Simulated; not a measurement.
# Pd on Cu (Copper) (111)

This session takes Cu (Copper) and sets out to find where and how strongly Pd adsorbs.

Computed with an electronic-structure code (DFT LDA, scalar-relativistic, plane waves, PAW, unless a step's input says otherwise).

3 further runs of the same task are left out: 3 set aside as unsound or not needed.

## 1. The starting structure

The structure is triclinic, space group P1 (No. 1). Conventional cell: a = 2.488 Å, b = 2.488 Å, c = 23.094 Å, α = 90.00°, β = 90.00°, γ = 120.00°. Around Cu (site symmetry 1) lie 9 Cu at 2.49 Å. Cu (site symmetry 1) is surrounded by 12 Cu at 2.47 to 2.49 Å. Cu (site symmetry 1) is surrounded by 12 Cu at 2.46 to 2.49 Å. Cu (site symmetry 1) is surrounded by 9 Cu at 2.46 to 2.49 Å.

As a file:

```xyz
8
Lattice="4.9761 0.0000 0.0000 -1.2440 2.1547 0.0000 0.0000 0.0000 23.0945" Properties=species:S:1:pos:R:3 pbc="T T T"
Cu    1.2440    0.7182    8.5000
Cu    3.7321    0.7182    8.5000
Cu    2.4881    1.4365   10.5315
Cu    0.0000    1.4365   10.5315
Cu    0.0060    0.0146   12.5497
Cu    2.4941    0.0146   12.5497
Cu    1.2507    0.7380   14.5558
Cu    3.7387    0.7380   14.5558
```

Miller indices refer to the conventional cell of the relaxed bulk, Fm-3m (No. 225): a = 3.519 Å, b = 3.519 Å, c = 3.519 Å, α = 90.00°, β = 90.00°, γ = 90.00°.

This (111) slab, 6.1 Å thick as cut, with 17 Å of vacuum, in a 2×1 surface cell; its outer planes are Cu (top) and Cu (bottom), was relaxed beforehand with its lower half held: -52443.3387 eV, work function 5.21 eV.

## 2. Start: Pd, top (Cu)

The cell repeats along c, and a dipole correction in the vacuum removes the field between the copies.

input.yaml reads:

```yaml
crystal:
  lattice:
    - [4.9761055594, 0.0, 0.0]
    - [-1.2440263899, 2.1547169132, 0.0]
    - [0.0, 0.0, 25.0944597634]
  atoms:
    - { symbol: Cu, position: [0.3333333333, 0.3333333333, 0.3387201829] }
    - { symbol: Cu, position: [0.8333333333, 0.3333333333, 0.3387201829] }
    - { symbol: Cu, position: [0.6666666667, 0.6666666667, 0.4196737721] }
    - { symbol: Cu, position: [0.1666666667, 0.6666666667, 0.4196737721] }
    - { symbol: Cu, position: [0.002906975, 0.0067680432, 0.5000992609] }
    - { symbol: Cu, position: [0.502906975, 0.0067680432, 0.5000992609] }
    - { symbol: Cu, position: [0.3369719434, 0.3425274251, 0.5800406621] }
    - { symbol: Cu, position: [0.8369719434, 0.3425274251, 0.5800406621] }
    - { symbol: Pd, position: [0.3369719434, 0.3425274251, 0.6884311206] }
basis:
  ecutwfc: 420
kpoints:
  mp_grid: { grid: [7, 13, 1] }
hamiltonian:
  xc: lda
scf:
  occupations: { method: gaussian, width: 0.1 }
output:
  forces: true
  eigenvalues: true
  write_density: true
  write_potential: true
  elf: true
  volumetric_format: npy
relax:
  adjacent_minimum: "off"
  f_tol: 0.03
  max_steps: 70
  constraints: [{ sites: [0, 1, 2, 3] }]
efield:
  axis: 3
  dipole_correction: true
```

Started as:

```bash
$ dft run input.yaml --threads 2 --pin off --max-ram 5120MiB --backend cpu --events-out ev --progress --plain --runs-dir out
```

Log:

```text
Warning: RAYON_NUM_THREADS=2 ignored (pool sized by the plan → 2); use --threads N
Engine: dft, x86_64-unknown-linux-gnu
Pseudopotentials: kind: paw
Pseudopotential: Cu, paw, valence charge 19, recommended cutoff 420 eV (normal), Cu.paw
Pseudopotential: Pd, paw, valence charge 18, recommended cutoff 420 eV (normal), Pd.paw
Functional definition: SPW92
  exchange = slater_x
  correlation = pw_c
Crystal: 9 atoms, lattice volume = 269.065 Å³
Basis set: ecut = 420 eV, 5193 PW (Γ)
Bands: 102, of which v1, the nominal top of the filled ones, is band 85 counted from 1 (84 counted from 0)
Symmetry: 1 space group operations
Space group: P1 (ITA 1), of the structure as read, at distance tolerance 6.5e-5 Å
k-points: 46 of 91 (time reversal used)
Non-local potential: Cu, projectors of the file, l = 0: 3, l = 1: 2, l = 2: 3, l = 3: 1
Non-local potential: Pd, projectors of the file, l = 0: 2, l = 1: 2, l = 2: 2, l = 3: 1
PAW form: soft (Blöchl's): semilocal exchange-correlation on the pseudo side does not see the compensation charge
PAW frozen core: Cu, regenerated for the run's functional, and the local potential with it (the file was generated under x = pbe(κ = 0.804, μ = 0.2195149727645171), c = pbe(β = 0.06672455060314922))
PAW frozen core: Pd, regenerated for the run's functional, and the local potential with it (the file was generated under x = pbe(κ = 0.804, μ = 0.2195149727645171), c = pbe(β = 0.06672455060314922))
PAW one-centre angular grid: Cu, 590 points (default); XC on 64 Gauss nodes
PAW one-centre angular grid: Pd, 590 points (default); XC on 64 Gauss nodes
Initial density: superposition of atomic densities (neutral atoms: chi_scale 0, normalization atom), corrected by the library's trained network
Initial wavefunctions: pseudopotential atomic-orbital guess
Functional: x = slater, c = lda
SCF iter   1: F=—  HF=-59286.263358 eV  |F-HF|=—  |Δ(HF+E_count)|=         —  Δρ=1.57e-2  dr2=5.79e-1  ethr=1.77e-3  p=0.021 e·Å  D=1.41e-2 V/Å  ΔV_dip=-0.35 eV  dr2_dipole=1.15e-2  V_vac-E_F(+/−)=4.64/4.99 eV  ⟨swp⟩=7.7  Hψ=20201  notcnv=0  defer=196
efield: sawtooth ramp at fractional position 0.9636 (placed from the atoms, in the widest stretch of the axis that holds none; the zero of the levels goes with the place), width 0.1000; the density the first Hamiltonian is built on has a dipole p = 0.021 e·Å; the dipole correction subtracts the counter field D = 1.41e-2 V/Å, which shifts the + side's vacuum level by -0.35 eV against the − side's; the planar-averaged density in the ramp window peaks in size at 7.0e-5 e/Å³
preconditioner: auto → LDOS  [metal: Δε(μ)=0.009 eV  Ē_g=8.273 eV  σ=0.100 eV  W_gap=0.05  n_scr=56 (ndim 8)  ℏωp=22.4 eV  f_vac=0.557  D(μ)=5.58/eV (n_scr^D=36)  β→1.0]
SCF iter   2: F=—  HF=-59286.755711 eV  |F-HF|=—  |Δ(HF+E_count)|=   4.92e-1  Δρ=3.88e-2  dr2=2.54e0  ethr=3.41e-4  p=-0.003 e·Å  D=-1.81e-3 V/Å  ΔV_dip=0.05 eV  dr2_dipole=1.29e-1  V_vac-E_F(+/−)=5.50/5.46 eV  ⟨swp⟩=3.0  Hψ=11458  notcnv=0  defer=496  recentre
SCF iter   3: F=—  HF=-59286.174359 eV  |F-HF|=—  |Δ(HF+E_count)|=   5.81e-1  Δρ=5.70e-3  dr2=4.98e-2  ethr=3.41e-4  p=0.002 e·Å  D=1.13e-3 V/Å  ΔV_dip=-0.03 eV  dr2_dipole=3.74e-3  V_vac-E_F(+/−)=5.15/5.18 eV  ⟨swp⟩=2.6  Hψ=8880  notcnv=0  defer=503
SCF iter   4: F=—  HF=-59286.162808 eV  |F-HF|=—  |Δ(HF+E_count)|=   1.16e-2  Δρ=1.58e-3  dr2=1.11e-2  ethr=2.93e-5  p=0.006 e·Å  D=3.77e-3 V/Å  ΔV_dip=-0.09 eV  dr2_dipole=2.20e-3  V_vac-E_F(+/−)=5.12/5.21 eV  ⟨swp⟩=2.8  Hψ=9176  notcnv=0  defer=503
SCF iter   5: F=—  HF=-59286.162675 eV  |F-HF|=—  |Δ(HF+E_count)|=   1.32e-4  Δρ=1.22e-3  dr2=2.75e-3  ethr=6.52e-6  p=0.004 e·Å  D=2.85e-3 V/Å  ΔV_dip=-0.07 eV  dr2_dipole=2.28e-4  V_vac-E_F(+/−)=5.15/5.22 eV  ⟨swp⟩=2.0  Hψ=6298  notcnv=0  defer=503
SCF iter   6: F=—  HF=-59286.162278 eV  |F-HF|=—  |Δ(HF+E_count)|=   3.98e-4  Δρ=1.42e-4  dr2=1.01e-4  ethr=1.61e-6  p=0.004 e·Å  D=2.81e-3 V/Å  ΔV_dip=-0.07 eV  dr2_dipole=1.34e-5  V_vac-E_F(+/−)=5.15/5.22 eV  ⟨swp⟩=2.0  Hψ=6322  notcnv=0  defer=503
SCF iter   7: F=—  HF=-59286.162305 eV  |F-HF|=—  |Δ(HF+E_count)|=   2.78e-5  Δρ=1.22e-4  dr2=4.55e-5  ethr=5.93e-8  p=0.004 e·Å  D=2.86e-3 V/Å  ΔV_dip=-0.07 eV  dr2_dipole=6.40e-7  V_vac-E_F(+/−)=5.15/5.22 eV  ⟨swp⟩=2.6  Hψ=6908  notcnv=0  defer=503
SCF iter   8: F=-59286.162343 eV  HF=-59286.162339 eV  |F-HF|=4.49e-6  |Δ(HF+E_count)|=   3.36e-5  Δρ=5.34e-5  dr2=6.29e-6  ethr=1.32e-8  p=0.004 e·Å  D=2.88e-3 V/Å  ΔV_dip=-0.07 eV  dr2_dipole=2.84e-10  V_vac-E_F(+/−)=5.15/5.23 eV  ⟨swp⟩=22.5  Hψ=54158  notcnv=0
SCF 1 converged in 8 iterations: F = -59286.162343 eV  dr2 = 6.29e-6
relax step   1: F+E_penalty+E_count = -59286.16234342 eV  Δ(F+E_penalty+E_count) = +0.000e0 eV  max|allowed force component| = 1.460e0 eV/Å  Δτ_max = 0.0000 Å  (8 SCF iters, dr2 threshold 2.25e-5 eV, accepted)
[... from here on, the SCF cycles and remarks between the steps are left out ...]
relax step   2: F+E_penalty+E_count = -59286.47241395 eV  Δ(F+E_penalty+E_count) = -3.101e-1 eV  max|allowed force component| = 1.096e0 eV/Å  Δτ_max = 0.1949 Å  (7 SCF iters, dr2 threshold 1.00e-4 eV, accepted)
relax step   3: F+E_penalty+E_count = -59286.62542902 eV  Δ(F+E_penalty+E_count) = -1.530e-1 eV  max|allowed force component| = 9.914e-1 eV/Å  Δτ_max = 0.1950 Å  (7 SCF iters, dr2 threshold 7.51e-5 eV, accepted)
relax step   4: F+E_penalty+E_count = -59286.78407011 eV  Δ(F+E_penalty+E_count) = -1.586e-1 eV  max|allowed force component| = 4.084e-1 eV/Å  Δτ_max = 0.2000 Å  (9 SCF iters, dr2 threshold 1.00e-4 eV, accepted)
relax step   5: F+E_penalty+E_count = -59286.91421702 eV  Δ(F+E_penalty+E_count) = -1.301e-1 eV  max|allowed force component| = 2.662e-1 eV/Å  Δτ_max = 0.1992 Å  (8 SCF iters, dr2 threshold 2.83e-5 eV, accepted)
relax step   6: F+E_penalty+E_count = -59286.97896550 eV  Δ(F+E_penalty+E_count) = -6.475e-2 eV  max|allowed force component| = 4.514e-1 eV/Å  Δτ_max = 0.1953 Å  (8 SCF iters, dr2 threshold 1.20e-5 eV, accepted)
relax step   7: F+E_penalty+E_count = -59287.05975893 eV  Δ(F+E_penalty+E_count) = -8.079e-2 eV  max|allowed force component| = 3.506e-1 eV/Å  Δτ_max = 0.1920 Å  (7 SCF iters, dr2 threshold 8.66e-5 eV, accepted)
relax step   8: F+E_penalty+E_count = -59287.12909419 eV  Δ(F+E_penalty+E_count) = -6.934e-2 eV  max|allowed force component| = 2.542e-1 eV/Å  Δτ_max = 0.1934 Å  (8 SCF iters, dr2 threshold 7.41e-5 eV, accepted)
relax step   9: F+E_penalty+E_count = -59287.17799442 eV  Δ(F+E_penalty+E_count) = -4.890e-2 eV  max|allowed force component| = 9.271e-2 eV/Å  Δτ_max = 0.1951 Å  (8 SCF iters, dr2 threshold 3.40e-5 eV, accepted)
relax step  10: F+E_penalty+E_count = -59287.20757824 eV  Δ(F+E_penalty+E_count) = -2.958e-2 eV  max|allowed force component| = 6.213e-2 eV/Å  Δτ_max = 0.2000 Å  (10 SCF iters, dr2 threshold 1.14e-6 eV, accepted)
relax step  11: F+E_penalty+E_count = -59287.22188134 eV  Δ(F+E_penalty+E_count) = -1.430e-2 eV  max|allowed force component| = 7.617e-2 eV/Å  Δτ_max = 0.1930 Å  (12 SCF iters, accepted)
relax step  12: F+E_penalty+E_count = -59287.22744663 eV  Δ(F+E_penalty+E_count) = -5.565e-3 eV  max|allowed force component| = 4.044e-2 eV/Å  Δτ_max = 0.1600 Å  (10 SCF iters, dr2 threshold 2.61e-6 eV, accepted)
relax step  13: F+E_penalty+E_count = -59287.22878919 eV  Δ(F+E_penalty+E_count) = -1.343e-3 eV  max|allowed force component| = 4.455e-2 eV/Å  Δτ_max = 0.1034 Å  (11 SCF iters, accepted)
relax step  14: F+E_penalty+E_count = -59287.23143259 eV  Δ(F+E_penalty+E_count) = -2.643e-3 eV  max|allowed force component| = 1.723e-1 eV/Å  Δτ_max = 0.1634 Å  (10 SCF iters, accepted)
relax step  15: F+E_penalty+E_count = -59287.24176411 eV  Δ(F+E_penalty+E_count) = -1.033e-2 eV  max|allowed force component| = 1.891e-1 eV/Å  Δτ_max = 0.1953 Å  (7 SCF iters, dr2 threshold 2.97e-5 eV, accepted)
relax step  16: F+E_penalty+E_count = -59287.22813584 eV  Δ(F+E_penalty+E_count) = +1.363e-2 eV  max|allowed force component| = 2.618e-1 eV/Å  Δτ_max = 0.1962 Å  (7 SCF iters, dr2 threshold 3.57e-5 eV, rejected (line search))
SCF iter   1: F=—  HF=-59287.311856 eV  |F-HF|=—  |Δ(HF+E_count)|=         —  Δρ=9.81e-3  dr2=3.28e-1  ethr=1.84e-3  p=0.013 e·Å  D=8.59e-3 V/Å  ΔV_dip=-0.22 eV  dr2_dipole=7.13e-2  V_vac-E_F(+/−)=5.03/5.24 eV  ⟨swp⟩=4.5  Hψ=10700  notcnv=0  defer=488
efield: sawtooth ramp at fractional position 0.9636 (handed on by an earlier solve), width 0.1000; the density the first Hamiltonian is built on has a dipole p = 0.013 e·Å; the dipole correction subtracts the counter field D = 8.59e-3 V/Å, which shifts the + side's vacuum level by -0.22 eV against the − side's; the planar-averaged density in the ramp window peaks in size at 1.9e-5 e/Å³
preconditioner: auto → LDOS  [metal: Δε(μ)=0.042 eV  Ē_g=8.657 eV  σ=0.100 eV  W_gap=0.24  n_scr=56 (ndim 8)  ℏωp=22.4 eV  f_vac=0.575  D(μ)=4.95/eV (n_scr^D=32)  β→1.0]
SCF iter   2: F=—  HF=-59287.303142 eV  |F-HF|=—  |Δ(HF+E_count)|=   8.71e-3  Δρ=6.53e-3  dr2=1.75e-1  ethr=1.93e-4  p=0.020 e·Å  D=1.35e-2 V/Å  ΔV_dip=-0.34 eV  dr2_dipole=4.56e-3  V_vac-E_F(+/−)=4.95/5.28 eV  ⟨swp⟩=3.0  Hψ=8964  notcnv=0  defer=513
SCF iter   3: F=—  HF=-59287.253030 eV  |F-HF|=—  |Δ(HF+E_count)|=   5.01e-2  Δρ=2.49e-3  dr2=1.47e-2  ethr=1.03e-4  p=0.015 e·Å  D=9.77e-3 V/Å  ΔV_dip=-0.25 eV  dr2_dipole=4.54e-5  V_vac-E_F(+/−)=5.03/5.27 eV  ⟨swp⟩=2.5  Hψ=6975  notcnv=0  defer=513
SCF iter   4: F=—  HF=-59287.250268 eV  |F-HF|=—  |Δ(HF+E_count)|=   2.76e-3  Δρ=1.79e-3  dr2=5.05e-3  ethr=8.65e-6  p=0.014 e·Å  D=9.31e-3 V/Å  ΔV_dip=-0.23 eV  dr2_dipole=1.03e-4  V_vac-E_F(+/−)=5.04/5.27 eV  ⟨swp⟩=3.0  Hψ=9323  notcnv=0  defer=513
SCF iter   5: F=—  HF=-59287.249266 eV  |F-HF|=—  |Δ(HF+E_count)|=   1.00e-3  Δρ=3.53e-4  dr2=2.30e-4  ethr=2.97e-6  p=0.014 e·Å  D=9.21e-3 V/Å  ΔV_dip=-0.23 eV  dr2_dipole=1.09e-5  V_vac-E_F(+/−)=5.04/5.27 eV  ⟨swp⟩=2.2  Hψ=6710  notcnv=0  defer=513
SCF iter   6: F=—  HF=-59287.249292 eV  |F-HF|=—  |Δ(HF+E_count)|=   2.54e-5  Δρ=2.05e-4  dr2=6.89e-5  ethr=1.35e-7  p=0.013 e·Å  D=8.93e-3 V/Å  ΔV_dip=-0.22 eV  dr2_dipole=1.81e-6  V_vac-E_F(+/−)=5.04/5.27 eV  ⟨swp⟩=2.2  Hψ=6982  notcnv=0  defer=512
SCF iter   7: F=—  HF=-59287.249350 eV  |F-HF|=—  |Δ(HF+E_count)|=   5.82e-5  Δρ=6.66e-5  dr2=7.59e-6  ethr=4.05e-8  p=0.013 e·Å  D=8.80e-3 V/Å  ΔV_dip=-0.22 eV  dr2_dipole=8.28e-8  V_vac-E_F(+/−)=5.05/5.27 eV  ⟨swp⟩=2.0  Hψ=6849  notcnv=0  defer=511
SCF iter   8: F=—  HF=-59287.249354 eV  |F-HF|=—  |Δ(HF+E_count)|=   4.17e-6  Δρ=2.14e-5  dr2=9.66e-7  ethr=4.46e-9  p=0.013 e·Å  D=8.75e-3 V/Å  ΔV_dip=-0.22 eV  dr2_dipole=2.00e-8  V_vac-E_F(+/−)=5.05/5.27 eV  ⟨swp⟩=3.2  Hψ=8489  notcnv=0  defer=511
Step cancelled. What follows is not a result of the run: it is the report of the last solve that finished, which converged after 7 SCF iterations.
Free energy (F): -59287.228136 eV
Harris-Foulkes:  -59287.228130 eV  (|F-HF|=6.09e-6)
Internal energy: -59287.204837 eV  (E = F + TS)
E sigma→0 (E₀):  -59287.216486 eV
Entropy (-TS):   -0.023299 eV (-2.589 meV/atom)
Fermi energy:    3.740345 eV
Dipole field:    D = 0.008633 V/Å  (p = 0.012837 e·Å, saw-weighted, corrected)
Work function:   Φ+ = 5.0558 eV   Φ− = 5.2724 eV
Levels:          The Fermi level and band energies are counted from a zero that moves with the ramp; work functions are not
--- Per-component energies (eV) ---
  E_band       = -5241.226459
  E_kinetic    = 2924.962438
  E_local      = -439483.554185  (includes V_loc(G=0)·N_el)
  E_nonlocal   = 3379.734524
  E_hartree    = 216512.156752
  E_xc         = -880.653407
  E_vxc        = -1136.035290  (∫ρ·V_xc dr)
  E_paw        = -16370.971960  (= ΣΔE_a)
  E_vpaw       = -3951.717551  (= ΣTr[D̂ρ^β])
  E_aug_tail   = 0.002042  (compensation charges beyond the density's cutoff)
  E_efield     = 0.000055  (sawtooth field / dipole correction)
  E_vefield    = 1.156793  (∫n·V_field dr)
  E_ewald      = 174626.840889
  E_core_change = 4.278014  (= ΣΔE_core)
  E_smearing   = -0.023299  (= −TS)
  E_closure    = -0.000000  (closes the sum)
  Σ components = -59287.228136   (vs F -59287.228136, Δ=0.00e0)
--- Forces (eV/Å), atoms counted from 1 ---
  atom   1  Cu    -0.00241949    -0.00357986     0.08945950
  atom   2  Cu     0.01192956     0.00425243     0.09124417
  atom   3  Cu    -0.16864366    -0.09584344     0.05836510
  atom   4  Cu     0.11345832     0.07015248    -0.22940464
  atom   5  Cu    -0.00675448    -0.00522961    -0.04105945
  atom   6  Cu     0.01065416     0.00535310     0.00252966
  atom   7  Cu    -0.23551002    -0.13905624    -0.26181877
  atom   8  Cu     0.09078054     0.05512248     0.20629962
  atom   9  Pd     0.18566758     0.10840991     0.08348923
  max |Σ_I F_I| component: 8.96e-4 eV/Å
--- Band table (eV; the first three rows and the last of 46) ---
  k-point 0: bands = ["-108.2191", "-108.2061", "-108.1645", "-108.0605", "-107.9887", "-107.8569", "-107.8430", "-107.4813", "-79.7115", "-66.0925", "-66.0675", "-66.0351", "-66.0072", "-66.0053", "-65.9840", "-65.9716", "-65.9481", "-65.9395", "-65.8914", "-65.8442", "-65.8387", "-65.8139", "-65.7804", "-65.7674", "-65.7567", "-65.6699", "-65.6452", "-65.6397", "-65.6113", "-65.5995", "-65.3158", "-65.2907", "-65.2616", "-45.5386", "-45.3603", "-45.3577", "-5.7586", "-4.4271", "-2.8702", "-1.9322", "-1.5484", "-1.4301", "-1.1740", "-0.9820", "-0.8410", "-0.7716", "-0.3804", "0.1138", "0.3061", "0.3709", "0.4303", "0.4821", "0.5054", "0.5083", "0.5977", "0.6712", "0.7167", "0.7366", "0.8167", "0.8664", "0.8686", "1.0196", "1.0354", "1.1169", "1.2090", "1.2386", "1.4506", "1.4965", "1.5536", "1.5872", "1.7244", "1.7499", "1.8434", "1.9918", "2.0615", "2.0679", "2.0885", "2.1601", "2.1772", "2.1980", "2.4032", "2.4176", "2.5342", "3.0573", "3.5957", "3.6451", "3.6463", "4.5897", "5.1667", "5.2618", "5.9061", "8.2847", "8.4552", "8.8880", "9.1783", "9.3910", "9.9852", "10.5012", "10.6246", "10.7388", "12.4058", "12.5774"]
[... 3 lines left out ...]
End of that report.
Error: SIGTERM received: cancelled by the caller after 8 completed SCF iterations
```

Wall time 66 min (2 threads of Intel Xeon at 2.50GHz (Skylake/Cascade Lake), shared host).

It was stopped at the time limit.

(Part 1 of 3 ends here.)
